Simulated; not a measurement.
## SnSe2: the effect of target pressure

The system is SnSe2.

```
Sn Se
1.0
     3.81100    0.00000    0.00000
    -1.90550    3.30042    0.00000
     0.00000    0.00000    6.13600
Sn Se
1 2
Direct
  0.00000 0.00000 0.00000
  0.66667 0.33333 0.75100
  0.33333 0.66667 0.24900
```

Alike in all runs:

| Quantity | Value |
| --- | --- |
| Program | unnamed code |
| Task | relaxation of cell and atoms |
| Functional | r2SCAN |
| Potentials or basis | built-in PAW |
| Cutoff | 500 eV (not typed: the program's choice for these potentials) |
| k mesh | 8 × 8 × 5 |
| Occupations | fermi-dirac, width 0.05 eV |
| Spin | no spin polarisation |

Each run relaxes the cell or the atoms first.

```tsv
target pressure	relaxed volume (Å³/atom)	gap on the mesh (eV)
0 GPa	27.77	1.01
2 GPa	?	?
5 GPa	23.93	0.74
10 GPa	22.33	0.47
20 GPa	20.29	none
30 GPa	19.01	none
```

Task: What does the run with target pressure 2 GPa give?

Result: Relaxed volume 25.52 Å³/atom; gap on the mesh 0.95 eV.

Worked out: A parabola through the other rows of the relaxed volume, of slope -0.551 Å³/atom per GPa there, gives 26.16 Å³/atom, against the run's 25.52.

Caveats: the plane-wave basis is chosen anew once the cell has moved, so the energies of steps on either side of that aren't comparable; the PAW data sets come from PBE, with cores solved anew for the run's functional, which leaves a small shift of forces and pressure; odd divisions of the mesh miss points on the zone boundary, where band edges often lie, so the gap on the mesh can be too wide (some runs); spin-orbit coupling is left out, which moves the levels of the heavy elements (some runs); the volume moved by over 15 % (some runs).

A k mesh can miss the band edges.

A gap of «none» marks a metal or a gap under the smearing width.

Time and hardware: 6 timed runs behind this (r2SCAN cell relaxation; inputs of 3 atoms) took 35 to 60 s of wall time each (median 49 s), on 2 threads of Arm Neoverse V1. Launch command: `dft run input.yaml --threads 2 --pin off --max-ram 5632MiB --backend cpu --events-out ev --progress --plain --runs-dir out`. The hosts were shared, and the program was a development build.
